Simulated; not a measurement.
# BaAu4O: a trial structure relaxed, part 2 of 4

Where does this trial cell of BaAu4O go when cell and atoms are let free, and does the end survive a random kick?

DFT PBE, scalar-relativistic, plane waves, PAW. Earlier steps stand in the parts before.

## (4) Coarse relaxation

The input, input.yaml:

```yaml
crystal:
  lattice:
    - [0.0, 3.96927717, 3.96927717]
    - [3.96927717, 0.0, 3.96927717]
    - [3.96927717, 3.96927717, 0.0]
  atoms:
    - { symbol: Ba, position: [0.0, 0.0, 0.0] }
    - { symbol: Au, position: [0.87912837, 0.37362388, 0.37362388] }
    - { symbol: Au, position: [0.37362388, 0.37362388, 0.37362388] }
    - { symbol: Au, position: [0.37362388, 0.87912837, 0.37362388] }
    - { symbol: Au, position: [0.37362388, 0.37362388, 0.87912837] }
    - { symbol: O, position: [0.75, 0.75, 0.75] }
basis:
  ecutwfc: 420
kpoints:
  mp_grid: { grid: [4, 4, 4] }
hamiltonian:
  xc: pbe
scf:
  occupations: { method: gaussian, width: 0.1 }
  lower_state_search: "off"
output:
  forces: true
  stress: true
  eigenvalues: true
relax:
  adjacent_minimum: "off"
  f_tol: 0.04
  max_steps: 70
  cell: { stress_tol: 0.4 }
```

Run with:

```sh
> dft run input.yaml --threads 1 --pin off --max-ram 2048MiB --backend cpu --events-out ev --progress --plain --runs-dir out
```

Output:

```text
Warning: RAYON_NUM_THREADS=1 ignored (pool sized by the plan → 1); use --threads N
Engine: dft, aarch64-unknown-linux-gnu
Pseudopotentials: kind: paw
Pseudopotential: Ba, paw, valence charge 10, recommended cutoff 420 eV (normal), Ba.paw
Pseudopotential: Au, paw, valence charge 19, recommended cutoff 420 eV (normal), Au.paw
Pseudopotential: O, paw, valence charge 6, recommended cutoff 420 eV (normal), O.paw
Functional definition: PBE
  parameter kappa = 0.804
  parameter beta = 0.06672455060314922
  exchange = pbe_x(kappa = kappa, mu = beta*pi^2/3)
  correlation = pbe_c(beta = beta)
Crystal: 6 atoms, lattice volume = 125.073 Å³
Basis set: ecut = 420 eV, 2421 PW (Γ), exchange–correlation on 80×80×80 points (8 copies of the dense FFT grid, shifted against one another)
Bands: 56, of which v1, the nominal top of the filled ones, is band 46 counted from 1 (45 counted from 0)
Symmetry: 24 space group operations
Space group: F-43m (ITA 216), of the structure as read, at distance tolerance 5.0e-5 Å
k-points: 8 of 64 (time reversal used)
Non-local potential: Ba, projectors of the file, l = 0: 3, l = 1: 2, l = 2: 2, l = 3: 2
Non-local potential: Au, projectors of the file, l = 0: 3, l = 1: 2, l = 2: 2, l = 3: 1
Non-local potential: O, projectors of the file, l = 0: 2, l = 1: 2, l = 2: 1
PAW form: soft (Blöchl's): semilocal exchange-correlation on the pseudo side does not see the compensation charge
PAW one-centre angular grid: Ba, 194 points (default); XC on 64 Gauss nodes
PAW one-centre angular grid: Au, 590 points (default); XC on 64 Gauss nodes
PAW one-centre angular grid: O, 110 points (default); XC on 64 Gauss nodes
Initial density: superposition of atomic densities (neutral atoms: chi_scale 0, normalization atom), corrected by the library's trained network
Initial wavefunctions: pseudopotential atomic-orbital guess
Functional: x = pbe(κ = 0.804, μ = 0.2195149727645171), c = pbe(β = 0.06672455060314922)
SCF iter   1: F=—  HF=-59113.433341 eV  |F-HF|=—  |Δ(HF+E_count)|=         —  Δρ=1.31e-2  dr2=3.71e-1  ethr=1.77e-3  ⟨swp⟩=9.0  Hψ=1960  notcnv=0  defer=8
preconditioner: auto → Resta (q_TF=auto, 2.592 Å⁻¹)  ε∞=8.6  [insulator: Δε(μ)=0.709 eV  Ē_g=9.193 eV  σ=0.100 eV  W_gap=0.92  n_scr=26 (ndim 8)  ℏωp=25.3 eV  f_vac=0.000  D(μ)=0.83/eV (n_scr^D=0)  ε∞_Penn≈8.6]
SCF iter   2: F=—  HF=-59113.409686 eV  |F-HF|=—  |Δ(HF+E_count)|=   2.37e-2  Δρ=4.88e-3  dr2=6.40e-2  ethr=4.03e-4  ⟨swp⟩=1.9  Hψ=545  notcnv=0  defer=13
SCF iter   3: F=—  HF=-59113.403650 eV  |F-HF|=—  |Δ(HF+E_count)|=   6.04e-3  Δρ=6.19e-4  dr2=1.14e-3  ethr=6.96e-5  ⟨swp⟩=1.8  Hψ=481  notcnv=0  defer=13
SCF iter   4: F=—  HF=-59113.403243 eV  |F-HF|=—  |Δ(HF+E_count)|=   4.07e-4  Δρ=2.89e-4  dr2=1.20e-4  ethr=1.24e-6  ⟨swp⟩=2.0  Hψ=768  notcnv=0  defer=13
SCF iter   5: F=—  HF=-59113.403224 eV  |F-HF|=—  |Δ(HF+E_count)|=   1.90e-5  Δρ=7.41e-5  dr2=7.90e-6  ethr=1.30e-7  ⟨swp⟩=2.0  Hψ=695  notcnv=0  defer=13
SCF iter   6: F=—  HF=-59113.403164 eV  |F-HF|=—  |Δ(HF+E_count)|=   5.99e-5  Δρ=1.47e-5  dr2=3.22e-7  ethr=8.59e-9  ⟨swp⟩=2.0  Hψ=747  notcnv=0  defer=13
SCF iter   7: F=-59113.403164 eV  HF=-59113.403164 eV  |F-HF|=1.40e-8  |Δ(HF+E_count)|=   7.04e-8  Δρ=3.74e-6  dr2=2.45e-8  ethr=1.09e-10  ⟨swp⟩=12.1  Hψ=2349  notcnv=0
SCF 1 converged in 7 iterations: F = -59113.403164 eV  dr2 = 2.45e-8
relax step   1: F+E_penalty+E_count = -59113.40316371 eV  Δ(F+E_penalty+E_count) = +0.000e0 eV  max|allowed force component| = 4.140e-1 eV/Å  Δτ_max = 0.0000 Å  P = +0.782 GPa  Ω = 125.073 Å³  (7 SCF iters, dr2 threshold 1.00e-7 eV, accepted)
Crystal: 6 atoms, lattice volume = 126.307 Å³
Basis set: ecut = 420 eV, 2445 PW (Γ), exchange–correlation on 80×80×80 points (8 copies of the dense FFT grid, shifted against one another)
Initial density: handed on by an earlier stage of this run
Initial wavefunctions: those handed on with the density
iter 1 solved again at ethr=2.48e-5 eV; its pass at ethr=3.10e-3 eV (dr2=2.28e-2 eV) is discarded
SCF iter   1: F=—  HF=-59113.359836 eV  |F-HF|=—  |Δ(HF+E_count)|=         —  Δρ=5.49e-3  dr2=2.38e-2  ethr=2.48e-5  ⟨swp⟩=2.5  Hψ=2248  notcnv=0
preconditioner: auto → Resta (q_TF=auto, 2.588 Å⁻¹)  ε∞=8.6  [insulator: Δε(μ)=0.527 eV  Ē_g=9.124 eV  σ=0.100 eV  W_gap=0.82  n_scr=26 (ndim 8)  ℏωp=25.2 eV  f_vac=0.000  D(μ)=0.84/eV (n_scr^D=0)  ε∞_Penn≈8.6]
SCF iter   2: F=—  HF=-59113.356077 eV  |F-HF|=—  |Δ(HF+E_count)|=   3.76e-3  Δρ=2.85e-3  dr2=6.58e-3  ethr=2.48e-5  ⟨swp⟩=1.6  Hψ=460  notcnv=0
SCF iter   3: F=—  HF=-59113.354996 eV  |F-HF|=—  |Δ(HF+E_count)|=   1.08e-3  Δρ=2.91e-4  dr2=1.92e-4  ethr=7.15e-6  ⟨swp⟩=2.0  Hψ=687  notcnv=0
SCF iter   4: F=—  HF=-59113.354994 eV  |F-HF|=—  |Δ(HF+E_count)|=   1.71e-6  Δρ=9.55e-5  dr2=2.22e-5  ethr=2.09e-7  ⟨swp⟩=2.0  Hψ=807  notcnv=0
SCF iter   5: F=—  HF=-59113.354990 eV  |F-HF|=—  |Δ(HF+E_count)|=   4.82e-6  Δρ=2.52e-5  dr2=1.51e-6  ethr=2.41e-8  ⟨swp⟩=2.0  Hψ=667  notcnv=0
SCF iter   6: F=-59113.354989 eV  HF=-59113.354989 eV  |F-HF|=5.22e-9  |Δ(HF+E_count)|=   2.31e-7  Δρ=6.70e-6  dr2=6.33e-8  ethr=6.52e-10  ⟨swp⟩=8.6  Hψ=2167  notcnv=0
SCF 2 converged in 6 iterations: F = -59113.354989 eV  dr2 = 6.33e-8
relax step   2: F+E_penalty+E_count = -59113.35498929 eV  Δ(F+E_penalty+E_count) = +4.817e-2 eV  max|allowed force component| = 6.137e-1 eV/Å  Δτ_max = 0.0689 Å  P = +0.259 GPa  Ω = 126.307 Å³  energy of the carried Pulay correction = -1.006e-3 eV  (6 SCF iters, dr2 threshold 6.00e-7 eV, rejected (line search))
Crystal: 6 atoms, lattice volume = 126.743 Å³
iter 1 solved again at ethr=1.04e-5 eV; its pass at ethr=3.10e-3 eV (dr2=9.55e-3 eV) is discarded
SCF iter   1: F=—  HF=-59113.442596 eV  |F-HF|=—  |Δ(HF+E_count)|=         —  Δρ=3.18e-3  dr2=7.50e-3  ethr=1.04e-5  ⟨swp⟩=2.1  Hψ=2034  notcnv=0
preconditioner: auto → Resta (q_TF=auto, 2.586 Å⁻¹)  ε∞=8.6  [insulator: Δε(μ)=0.538 eV  Ē_g=9.088 eV  σ=0.100 eV  W_gap=0.84  n_scr=26 (ndim 8)  ℏωp=25.1 eV  f_vac=0.000  D(μ)=0.85/eV (n_scr^D=0)  ε∞_Penn≈8.6]
SCF iter   2: F=—  HF=-59113.441371 eV  |F-HF|=—  |Δ(HF+E_count)|=   1.23e-3  Δρ=1.64e-3  dr2=1.98e-3  ethr=8.15e-6  ⟨swp⟩=1.9  Hψ=575  notcnv=0
SCF iter   3: F=—  HF=-59113.441047 eV  |F-HF|=—  |Δ(HF+E_count)|=   3.23e-4  Δρ=1.17e-4  dr2=2.17e-5  ethr=2.15e-6  ⟨swp⟩=2.0  Hψ=693  notcnv=0
SCF iter   4: F=—  HF=-59113.441047 eV  |F-HF|=—  |Δ(HF+E_count)|=   4.67e-7  Δρ=3.26e-5  dr2=2.07e-6  ethr=2.36e-8  ⟨swp⟩=2.0  Hψ=813  notcnv=0
SCF iter   5: F=—  HF=-59113.441099 eV  |F-HF|=—  |Δ(HF+E_count)|=   5.29e-5  Δρ=1.01e-5  dr2=1.83e-7  ethr=2.26e-9  ⟨swp⟩=2.0  Hψ=739  notcnv=0
SCF iter   6: F=—  HF=-59113.441099 eV  |F-HF|=—  |Δ(HF+E_count)|=   1.64e-8  Δρ=3.19e-6  dr2=1.59e-8  ethr=1.99e-10  ⟨swp⟩=2.0  Hψ=776  notcnv=0
SCF iter   7: F=-59113.441099 eV  HF=-59113.441099 eV  |F-HF|=6.91e-10  |Δ(HF+E_count)|=   1.37e-9  Δρ=9.68e-7  dr2=1.77e-9  ethr=4.17e-12  ⟨swp⟩=6.5  Hψ=1948  notcnv=0
SCF 3 converged in 7 iterations: F = -59113.441099 eV  dr2 = 1.77e-9
relax step   3: F+E_penalty+E_count = -59113.44109950 eV  Δ(F+E_penalty+E_count) = -3.794e-2 eV  max|allowed force component| = 5.103e-3 eV/Å  Δτ_max = 0.0278 Å  P = -0.542 GPa  Ω = 126.743 Å³  energy of the carried Pulay correction = -1.359e-3 eV  (7 SCF iters, accepted)
Crystal: 6 atoms, lattice volume = 125.927 Å³
iter 1 solved again at ethr=9.69e-7 eV; its pass at ethr=3.10e-3 eV (dr2=8.92e-4 eV) is discarded
SCF iter   1: F=—  HF=-59113.443488 eV  |F-HF|=—  |Δ(HF+E_count)|=         —  Δρ=6.99e-4  dr2=1.41e-3  ethr=9.69e-7  ⟨swp⟩=3.0  Hψ=2006  notcnv=0
eigensolver tolerance schedule calibrated: the retry pair's looser diagonalisation under-reported the residual by θ = 0.37 (0.10/decade); ethr = c·dr2/N_el runs at the constant in force after the calibration composes with the one it found (an armed cap, an earlier calibration), c = 9.2e-2
preconditioner: auto → Resta (q_TF=auto, 2.589 Å⁻¹)  ε∞=8.7  [insulator: Δε(μ)=0.548 eV  Ē_g=9.108 eV  σ=0.100 eV  W_gap=0.84  n_scr=26 (ndim 8)  ℏωp=25.2 eV  f_vac=0.000  D(μ)=0.85/eV (n_scr^D=0)  ε∞_Penn≈8.7]
SCF iter   2: F=—  HF=-59113.443251 eV  |F-HF|=—  |Δ(HF+E_count)|=   2.36e-4  Δρ=3.38e-4  dr2=4.06e-4  ethr=9.69e-7  ⟨swp⟩=2.2  Hψ=691  notcnv=0
SCF iter   3: F=—  HF=-59113.443161 eV  |F-HF|=—  |Δ(HF+E_count)|=   9.07e-5  Δρ=8.98e-5  dr2=3.20e-5  ethr=4.06e-7  ⟨swp⟩=2.0  Hψ=642  notcnv=0
SCF iter   4: F=—  HF=-59113.443151 eV  |F-HF|=—  |Δ(HF+E_count)|=   1.03e-5  Δρ=3.04e-5  dr2=1.60e-6  ethr=3.20e-8  ⟨swp⟩=2.0  Hψ=797  notcnv=0
iter 5 did not close the SCF: its close was put off for the readings that it lacked (scf_convergence_deferred on its scf_iter line)
SCF iter   5: F=-59113.443150 eV  HF=-59113.443150 eV  |F-HF|=6.63e-9  |Δ(HF+E_count)|=   2.54e-7  Δρ=7.18e-6  dr2=6.08e-8  ethr=1.60e-9  ⟨swp⟩=2.0  Hψ=687  notcnv=0
SCF iter   6: F=-59113.443150 eV  HF=-59113.443150 eV  |F-HF|=9.46e-10  |Δ(HF+E_count)|=   1.45e-8  Δρ=1.23e-6  dr2=1.88e-9  ethr=6.08e-11  ⟨swp⟩=4.4  Hψ=1915  notcnv=0
SCF 4 converged in 6 iterations: F = -59113.443150 eV  dr2 = 1.88e-9
relax step   4: F+E_penalty+E_count = -59113.44315029 eV  Δ(F+E_penalty+E_count) = -2.051e-3 eV  max|allowed force component| = 6.181e-3 eV/Å  Δτ_max = 0.0000 Å  P = -0.000 GPa  Ω = 125.927 Å³  energy of the carried Pulay correction = -6.973e-4 eV  (6 SCF iters, dr2 threshold 6.00e-7 eV, accepted)
Initial wavefunctions: pseudopotential atomic-orbital guess (no wavefunctions were taken with the density)
iter 1 solved again at ethr=5.26e-6 eV; its pass at ethr=3.10e-3 eV (dr2=4.84e-3 eV) is discarded
SCF iter   1: F=—  HF=-59113.443593 eV  |F-HF|=—  |Δ(HF+E_count)|=         —  Δρ=2.12e-4  dr2=1.70e-6  ethr=5.26e-6  ⟨swp⟩=3.0  Hψ=2975  notcnv=0
eigensolver tolerance schedule: the retry pair's looser diagonalisation over-reported the residual by 2844.36 of it (diagonalisation noise at an unbounded share of the residual, at the tolerance the schedule requests for it); recorded, not acted on — ethr = c·dr2/N_el stays at c = 1.0e-1
preconditioner: auto → Resta (q_TF=auto, 2.589 Å⁻¹)  ε∞=8.6  [insulator: Δε(μ)=0.537 eV  Ē_g=9.119 eV  σ=0.100 eV  W_gap=0.82  n_scr=26 (ndim 8)  ℏωp=25.2 eV  f_vac=0.000  D(μ)=0.84/eV (n_scr^D=0)  ε∞_Penn≈8.6]
SCF iter   2: F=—  HF=-59113.443996 eV  |F-HF|=—  |Δ(HF+E_count)|=   4.03e-4  Δρ=1.07e-4  dr2=3.54e-7  ethr=1.85e-9  ⟨swp⟩=3.9  Hψ=1100  notcnv=0
SCF iter   3: F=—  HF=-59113.444119 eV  |F-HF|=—  |Δ(HF+E_count)|=   1.23e-4  Δρ=6.42e-6  dr2=4.69e-9  ethr=3.85e-10  ⟨swp⟩=2.0  Hψ=747  notcnv=0
iter 4 did not close the SCF: its close was put off for the readings that it lacked (scf_convergence_deferred on its scf_iter line)
SCF iter   4: F=-59113.444120 eV  HF=-59113.444120 eV  |F-HF|=1.89e-9  |Δ(HF+E_count)|=   4.04e-7  Δρ=6.20e-7  dr2=1.71e-10  ethr=5.09e-12  ⟨swp⟩=2.0  Hψ=813  notcnv=0
iter 5 did not close the SCF: its close was put off for the readings that it lacked (scf_convergence_deferred on its scf_iter line)
SCF iter   5: F=-59113.444120 eV  HF=-59113.444120 eV  |F-HF|=0.00e0  |Δ(HF+E_count)|=   1.92e-9  Δρ=1.38e-7  dr2=2.01e-11  ethr=1.00e-12  ⟨swp⟩=1.5  Hψ=456  notcnv=0
iter 6 did not close the SCF: its close was put off for the readings that it lacked (scf_convergence_deferred on its scf_iter line)
SCF iter   6: F=-59113.444120 eV  HF=-59113.444120 eV  |F-HF|=1.46e-11  |Δ(HF+E_count)|=  1.46e-11  Δρ=3.23e-8  dr2=1.73e-12  ethr=1.00e-12  ⟨swp⟩=1.1  Hψ=449  notcnv=0
iter 7 did not close the SCF: its close was put off for the readings that it lacked (scf_convergence_deferred on its scf_iter line)
SCF iter   7: F=-59113.444120 eV  HF=-59113.444120 eV  |F-HF|=1.46e-11  |Δ(HF+E_count)|=  2.91e-11  Δρ=8.50e-9  dr2=8.35e-14  ethr=1.00e-12  ⟨swp⟩=1.4  Hψ=455  notcnv=0
SCF iter   8: F=-59113.444120 eV  HF=-59113.444120 eV  |F-HF|=2.91e-11  |Δ(HF+E_count)|=  2.91e-11  Δρ=2.74e-9  dr2=1.31e-14  ethr=1.00e-12  ⟨swp⟩=3.8  Hψ=1196  notcnv=0
SCF 5 converged in 8 iterations: F = -59113.444120 eV  dr2 = 1.31e-14
relax step   5: F+E_penalty+E_count = -59113.44411990 eV  Δ(F+E_penalty+E_count) = -9.696e-4 eV  max|allowed force component| = 6.158e-3 eV/Å  Δτ_max = 0.0000 Å  P = +0.006 GPa  Ω = 125.927 Å³  stress off target by 5.95e-3 GPa  SCF on the basis re-selected at this cell (its energy is not comparable with the rows above)  (8 SCF iters)
basis re-selected at this cell: Δ(F+E_penalty+E_count) = -9.696e-4 eV, ΔP = +0.006 GPa vs the last step (what re-selecting the basis moved, of the pressure what is left beyond the Pulay correction that the steps carried, after the strain that the cell walked since its last selection, with what the two solves' SCF thresholds leave and, on support functions, any second-order correction that the steps lacked; it is no measure of the basis error at this ecutwfc). This SCF's stress stands 5.95e-3 GPa from its target on what of the cell is left free (relax.cell.stress_tol is 4.00e-1 GPa) and its largest allowed force component is 6.16e-3 eV/Å (relax.f_tol is 4.00e-2 eV/Å): within both
SCF converged after 8 iterations
Free energy (F): -59113.444120 eV
Harris-Foulkes:  -59113.444120 eV  (|F-HF|=2.91e-11)
Internal energy: -59113.439919 eV  (E = F + TS)
E sigma→0 (E₀):  -59113.442019 eV
Entropy (-TS):   -0.004201 eV (-0.700 meV/atom)
Fermi energy:    13.719249 eV
--- Per-component energies (eV) ---
  E_band       = -1296.301849
  E_kinetic    = 2758.417150
  E_local      = -10689.290940  (includes V_loc(G=0)·N_el)
  E_nonlocal   = 400.123944
  E_hartree    = 4540.189495
  E_xc         = -1152.716374
  E_vxc        = -1328.738429  (∫ρ·V_xc dr)
  E_paw        = -44209.230316  (= ΣΔE_a)
  E_vpaw       = -1517.200493  (= ΣTr[D̂ρ^β])
  E_aug_tail   = 0.007918  (compensation charges beyond the density's cutoff)
  E_ewald      = -10760.940796
  E_smearing   = -0.004201  (= −TS)
  E_closure    = -0.000000  (closes the sum)
  Σ components = -59113.444120   (vs F -59113.444120, Δ=0.00e0)
--- Forces (eV/Å), atoms counted from 1 ---
  atom   1  Ba     0.00000000     0.00000000    -0.00000000
  atom   2  Au    -0.00615762     0.00615762     0.00615762
  atom   3  Au    -0.00615762    -0.00615762    -0.00615762
  atom   4  Au     0.00615762    -0.00615762     0.00615762
  atom   5  Au     0.00615762     0.00615762    -0.00615762
  atom   6  O      0.00000000    -0.00000000    -0.00000000
  max |Σ_I F_I| component: 1.25e-16 eV/Å
--- Stress (GPa, compression-positive) ---
        0.005954       0.000000       0.000000
        0.000000       0.005954      -0.000000
        0.000000      -0.000000       0.005954
  P = ⅓ Tr σ = 0.0060 GPa (0.060 kbar)
--- Band table (eV; the first three rows and the last of 8) ---
  k-point 0: bands = ["-91.7282", "-91.7161", "-91.7161", "-91.7161", "-43.4366", "-43.2575", "-43.2575", "-43.2575", "-43.1519", "-43.1519", "-43.1032", "-43.1032", "-43.1032", "-43.0677", "-43.0677", "-43.0677", "-13.4220", "-1.7180", "1.1706", "1.1706", "1.1706", "5.3272", "7.5072", "7.5072", "7.5072", "8.2928", "8.2928", "8.4359", "9.0598", "9.0598", "9.0598", "10.5781", "10.5781", "10.5781", "10.6215", "10.6215", "10.6215", "10.6724", "10.6724", "12.1353", "12.1353", "12.1353", "12.4677", "12.4677", "12.4677", "13.7832", "15.3696", "15.3696", "15.8310", "15.8310", "15.8310", "17.0995", "17.0995", "17.0995", "21.7213", "21.7213"]
  k-point 1: bands = ["-91.7269", "-91.7174", "-91.7161", "-91.7161", "-43.4148", "-43.2634", "-43.2508", "-43.2508", "-43.1463", "-43.1463", "-43.1199", "-43.1062", "-43.1062", "-43.0771", "-43.0771", "-43.0677", "-13.4195", "-1.7249", "1.1290", "1.1748", "1.1748", "5.7468", "7.6663", "7.7483", "7.7483", "8.4802", "8.4802", "8.5858", "9.1744", "9.1744", "9.1920", "10.0734", "10.2645", "10.2645", "10.5501", "10.5501", "10.5600", "10.6448", "10.6448", "11.2065", "11.2065", "11.7067", "12.1352", "12.6024", "12.6024", "13.0628", "15.2873", "15.3792", "15.3792", "16.1631", "16.1631", "18.1897", "18.1897", "19.0995", "20.6960", "20.6960"]
  k-point 2: bands = ["-91.7252", "-91.7191", "-91.7161", "-91.7161", "-43.3874", "-43.2738", "-43.2439", "-43.2439", "-43.1376", "-43.1343", "-43.1343", "-43.1166", "-43.1166", "-43.0859", "-43.0859", "-43.0677", "-13.4171", "-1.7298", "1.0816", "1.1792", "1.1792", "6.2728", "7.9554", "7.9554", "8.2089", "8.8447", "8.9735", "9.1121", "9.1121", "9.3717", "9.3717", "9.5721", "9.8011", "9.8011", "9.8869", "9.8869", "10.2247", "10.5421", "10.5886", "10.5886", "10.7486", "10.7486", "12.1350", "12.6981", "12.6981", "13.1256", "15.3090", "15.3579", "15.3579", "16.6549", "16.6549", "18.6876", "18.6876", "19.4331", "20.8987", "20.8987"]
  k-point 7: bands = ["-91.7226", "-91.7217", "-91.7161", "-91.7161", "-43.3391", "-43.3280", "-43.2297", "-43.2293", "-43.1439", "-43.1412", "-43.1251", "-43.1225", "-43.1005", "-43.0976", "-43.0860", "-43.0858", "-13.4155", "-1.7314", "1.0891", "1.1440", "1.1924", "7.2948", "7.3685", "8.2661", "8.3132", "8.7927", "8.9452", "8.9995", "9.0313", "9.3087", "9.5013", "9.5352", "9.7149", "9.8194", "9.9233", "10.0156", "10.1286", "10.3522", "10.5198", "10.5240", "10.6741", "11.0555", "11.1326", "12.1682", "12.8462", "13.2462", "13.9581", "14.4533", "17.2782", "17.3384", "18.0623", "18.0728", "18.8785", "20.2156", "20.3288", "20.7767"]
--- Relaxed structure (4 steps of the walk, 3 accepted, 1 SCFs on fresh bases) ---
  F+E_penalty+E_count = -59113.44411990 eV   max|allowed force component| = 6.158e-3 eV/Å   (the final SCF, on the basis selected at the relaxed cell)
  cell:  # Å, volume = 125.9274 Å³
    - [3.6304525734381076e-34, 3.9782926067931554, 3.9782926067931554]
    - [3.9782926067931554, -8.279979553455335e-34, 3.9782926067931554]
    - [3.9782926067931554, 3.9782926067931554, -1.694211200937784e-33]
  atoms:
    - { symbol: Ba, position: [-2.269289331781931e-17, -2.298396720623081e-17, -2.3420862568553232e-17] }
    - { symbol: Au, position: [0.8730617676321789, 0.37564607745594036, 0.37564607745594036] }
    - { symbol: Au, position: [0.37564607745594036, 0.37564607745594036, 0.37564607745594036] }
    - { symbol: Au, position: [0.37564607745594036, 0.8730617676321789, 0.37564607745594036] }
    - { symbol: Au, position: [0.37564607745594036, 0.37564607745594036, 0.8730617676321789] }
    - { symbol: O, position: [0.75, 0.75, 0.75] }
```

It took 30 s on 1 thread of Arm Neoverse V1, shared host; peak memory 0.38 GiB.

The steps of the relaxation:

```csv
step,energy from step 1 (eV/cell),largest force component (eV/Å),pressure (GPa),volume (Å³)
1,0.0000,0.4140,0.78,125.07
2,0.0482,0.6137,0.26,126.31
3,-0.0379,0.0051,-0.54,126.74
4,-0.0400,0.0062,0.00,125.93
5,-0.0410,0.0062,0.01,125.93
```

Step 1 is the start. Step 5 repeats the geometry before it on a plane-wave basis chosen anew for that cell, so its energy need not be comparable with the rows above. Step 2 was tried and not accepted.

Lengths and angles in the start's conventional setting:

|  | before | after | change |
| --- | --- | --- | --- |
| a (Å) | 7.939 | 7.957 | +0.2 % |
| b (Å) | 7.939 | 7.957 | +0.2 % |
| c (Å) | 7.939 | 7.957 | +0.2 % |
| volume (Å³/atom) | 20.85 | 20.99 | +0.7 % |
| shortest distance (Å) | 2.776 | 2.799 | +0.8 % |
| space group (0.01 Å) | F-43m | F-43m | same |

The run keeps the 24 symmetry operations of the start, so it could not have lowered the symmetry.

(Continued in part 3 of 4.)
